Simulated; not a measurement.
# C4H8Br2: up Jacob's ladder to CCSD(T)

Aim: compute C4H8Br2 with functionals from several rungs and with coupled cluster, and see how far each lands from CCSD(T) at the basis-set limit for the atomisation energy.

Computed with an electronic-structure code, Gaussian basis. Level: functionals in def2-TZVPP, the program's frozen cores in correlated methods.

Levels to be run: LDA (SPW92), PBE-D4, revPBE-D4, BLYP-D4, r2SCAN-D4, B97M-V, PBE0-D4, B3LYP-D4, r2SCANh-D4, r2SCAN0-D4, HSE06-D4, BHLYP-D4, CAM-B3LYP-D4, LC-ωPBE, ωB97X-V, ωB97M-V, B2PLYP, PBE-QIDH; CCSD(T)/def2-SVP; CCSD(T)/def2-TZVPP; MP2/def2-QZVPP; extrapolation to the limit; RPA on PBE.

## Step 1: Structure used throughout

The geometry comes from an earlier relaxation with PBE0-D4 in a triple-zeta def2 set; it is a stationary point, not always the lowest conformer.

SMILES `C[C@H](Br)[C@@H](C)Br`, 14 atoms, charge 0, spin multiplicity 1.

Atoms are counted from 1 here; the program's logs count them from 0.

Bond lengths: C1–C2 1.509 Å, C1–H7 1.092 Å, C1–H8 1.091 Å, C1–H9 1.090 Å, C2–Br3 1.975 Å, C2–C4 1.517 Å, C2–H10 1.090 Å, C4–C5 1.509 Å, C4–Br6 1.975 Å, C4–H11 1.090 Å, C5–H12 1.092 Å, C5–H13 1.091 Å, C5–H14 1.090 Å. Angles: C2–C1–H7 110.8°, C2–C1–H8 109.9°, C2–C1–H9 110.4°, H7–C1–H8 108.6°, H7–C1–H9 108.4°, H8–C1–H9 108.7°, C1–C2–Br3 107.6°, C1–C2–C4 115.6°, C1–C2–H10 111.6°, Br3–C2–C4 107.6°, Br3–C2–H10 103.9°, C4–C2–H10 109.8°, C2–C4–C5 115.6°, C2–C4–Br6 107.6°, C2–C4–H11 109.8°, C5–C4–Br6 107.6°, C5–C4–H11 111.6°, Br6–C4–H11 103.9° and more.

## Step 2: LDA

This LDA is Slater exchange with PW92 correlation.

The input, in.yaml:

```yaml
crystal:
  periodic: [false, false, false]
  atoms:
    - {symbol: C, position_ang: [-0.092909, 0.324338, 1.930690]}
    - {symbol: C, position_ang: [0.313417, -0.303964, 0.619977]}
    - {symbol: Br, position_ang: [2.272297, -0.118049, 0.451685]}
    - {symbol: C, position_ang: [-0.313257, 0.304158, -0.620032]}
    - {symbol: C, position_ang: [0.092762, -0.324580, -1.930632]}
    - {symbol: Br, position_ang: [-2.272198, 0.119044, -0.451643]}
    - {symbol: H, position_ang: [0.107447, 1.397666, 1.924586]}
    - {symbol: H, position_ang: [-1.159670, 0.170896, 2.101408]}
    - {symbol: H, position_ang: [0.460847, -0.123884, 2.755062]}
    - {symbol: H, position_ang: [0.152193, -1.382425, 0.624599]}
    - {symbol: H, position_ang: [-0.151632, 1.382558, -0.624895]}
    - {symbol: H, position_ang: [-0.108348, -1.397768, -1.924409]}
    - {symbol: H, position_ang: [1.159645, -0.171893, -2.101278]}
    - {symbol: H, position_ang: [-0.460603, 0.123914, -2.755118]}
basis:
  gaussian: {orbitals: def2-TZVPP}
hamiltonian: {xc: lda}
output: {orbitals: {seedname: orbitals}}
```

The run is started by

```
$ dft run in.yaml --threads 2 --pin off --events-out ev --progress --plain --max-ram 31744MiB --backend cuda --devices 0, --max-vram 18GiB
```

Further steps of the session: PBE-D4 (GGA); revPBE-D4 (GGA); BLYP-D4 (GGA); r2SCAN-D4 (meta-GGA); B97M-V (meta-GGA); B3LYP-D4 (hybrid); r2SCANh-D4 (hybrid); r2SCAN0-D4 (hybrid); HSE06-D4 (hybrid); BHLYP-D4 (hybrid); CAM-B3LYP-D4 (range-separated); LC-ωPBE (range-separated); ωB97X-V (range-separated); ωB97M-V (range-separated); B2PLYP (double hybrid); PBE-QIDH (double hybrid); CCSD(T) in def2-SVP; CCSD(T) in def2-TZVPP; MP2 in def2-QZVPP; RPA on PBE orbitals.

Before running them: what should the planned runs give, taken together? Wanted: atomisation energy, CCSD(T)/CBS; farthest beyond LDA; mean size of error, GGA; mean size of error, meta-GGA; mean size of error, hybrid; mean size of error, range-separated; mean size of error, double hybrid; gap, smallest and largest; T1 diagnostic.

**Answer**, as computed:

| quantity | value |
| --- | --- |
| atomisation energy, CCSD(T)/CBS | 5210.2 kJ/mol |
| functionals within 52.1 kJ/mol (1.0 %) | revPBE-D4, r2SCAN-D4, B97M-V, PBE0-D4, B3LYP-D4, r2SCANh-D4, r2SCAN0-D4, HSE06-D4, CAM-B3LYP-D4, LC-ωPBE, ωB97X-V, ωB97M-V, PBE-QIDH |
| farthest beyond LDA | BHLYP-D4 (-154.8 kJ/mol) |
| mean size of error, GGA | 57.7 kJ/mol |
| mean size of error, meta-GGA | 11.3 kJ/mol |
| mean size of error, hybrid | 52.7 kJ/mol |
| mean size of error, range-separated | 25.3 kJ/mol |
| mean size of error, double hybrid | 44.6 kJ/mol |
| gap, smallest and largest | 4.75 eV (LDA (SPW92)), 12.19 eV (LC-ωPBE) |
| T1 diagnostic | 0.0083 |
| triples share of the correlation energy | 3.8 % |

In words: LDA overbinds by 738.2 kJ/mol (14 %). PBE-D4 is off by +98.4 kJ/mol. Double hybrids carry the basis error of their MP2 part in triple zeta, and no dispersion term here, so their miss is partly the set-up's. The rungs meta-GGA, range-separated, double hybrid miss on average by less than the doubt on the reference (52.1 kJ/mol), so they tie. Misses under about 52.1 kJ/mol are within the doubt on the reference itself, which lacks core-valence correlation, relativity and higher excitations, and its outer-core shells are covered unevenly. All levels share the lack of spin-orbit coupling, which lowers the free heavy atoms and so the true binding. Hartree-Fock recovers 74 % of the binding; the rest is correlation. CCSD(T) in def2-SVP is off by -239.1 kJ/mol, more than most functionals: a good method in a small basis is no reference. The gap grows from 4.8 to 12.2 eV across the functionals, mostly with the share of exact exchange. Against the measured enthalpy of formation, CCSD(T)/CBS is off by -39.6 kJ/mol and PBE-D4 by -138.0 kJ/mol. Left out at every level are anharmonicity, which would lower the calculated values a little, and the spin-orbit lowering of the C, Br atoms, which would raise them by several kJ/mol an atom or more for Cl, Br and I; core-valence correlation, missing in the reference, would lower it. Correlated methods include outer-core shells of Br, which these sets cover unevenly.

**Sources of the measured values.**

From CRC Handbook of Chemistry and Physics, for the gas of C4H8Br2 at 298.15 K: enthalpy of formation -102 kJ/mol.

Time and hardware: 23 of the runs behind this (inputs of 14 atoms) took 2.3 s to 2.3 min of wall time each (median 3.1 s), on one NVIDIA H100 GPU, with 2 threads of AMD EPYC 7R13. Of these: revPBE-D4/def2-TZVPP single point, 2.3 s; BLYP-D4/def2-TZVPP single point, 2.6 s; r2SCAN-D4/def2-TZVPP single point, 2.9 s; CAM-B3LYP-D4/def2-TZVPP single point, 3.3 s; CCSD(T)/def2-SVP single point, 4.6 s; PBE0-D4/def2-TZVP vibrational analysis, 2.3 min. Each time covers all that its run computed. The hosts and some GPUs were shared with other jobs. The program was a development build.
